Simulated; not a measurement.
**Cu²⁺ in [Ar] 3d9: an all-electron calculation**

What are the levels of the copper ion Cu2+, how large are its shells, and how does its energy divide?

The numbers are computed with a radial shooting solver on a logarithmic mesh, Libxc functionals (non-relativistic Kohn-Sham, AM05, spin-polarised, spherical densities, point nucleus; open shells are filled with parallel spins first), except any that are marked as measured or tabulated.

### 1 The atom as given

| Property | Result |
| --- | --- |
| element | copper (Z = 29) |
| charge | +2 |
| electrons | 27 |
| configuration | [Ar] 3d9 |

The outer shells:

Cu²⁺
```
[Ar] core
3d [↑↓][↑↓][↑↓][↑↓][↑ ]
```

### 2 The run

The run's settings:

```text
Z 29
configuration [Ar] 3d9
relativity non-relativistic
functional am05,am05
spin polarised
nucleus point
```

**Question.** What will this run give?

**Answer**, as computed:

| quantity | value |
| --- | --- |
| total energy | -1636.85746 hartree |
| exchange-correlation share of it | 3.90 % |
| −T/E | 0.9990 |
| highest occupied level | 3d down, -29.275 eV |
| most extended occupied level | 3d down, <r> = 0.921 bohr |
| radius at density 0.001 e/bohr³ | 2.91 bohr |
| maxima of the radial density | 3 |
| ionisation energy, NIST | 36.84 (exp.) eV |

What this shows: 3 principal shells are occupied and 3 maxima appear in the radial density. The ratio −T/E is 0.9990; for a non-relativistic Coulomb system it is 1 up to the kinetic part of correlation. Minus the highest eigenvalue, 29.275 eV, is 79 % of the tabulated ionisation energy (36.84 eV); the potential of a semilocal functional falls off too fast, so its top eigenvalue is too shallow. Open shells are spherical and high-spin; term and fine-structure splittings are not resolved.

**Sources of the measured values.**

From NIST: ionisation energy of Cu²⁺ 36.841 ± 0.012 eV.

Run time: the run behind this took 0.15 s on one thread (processor not recorded).
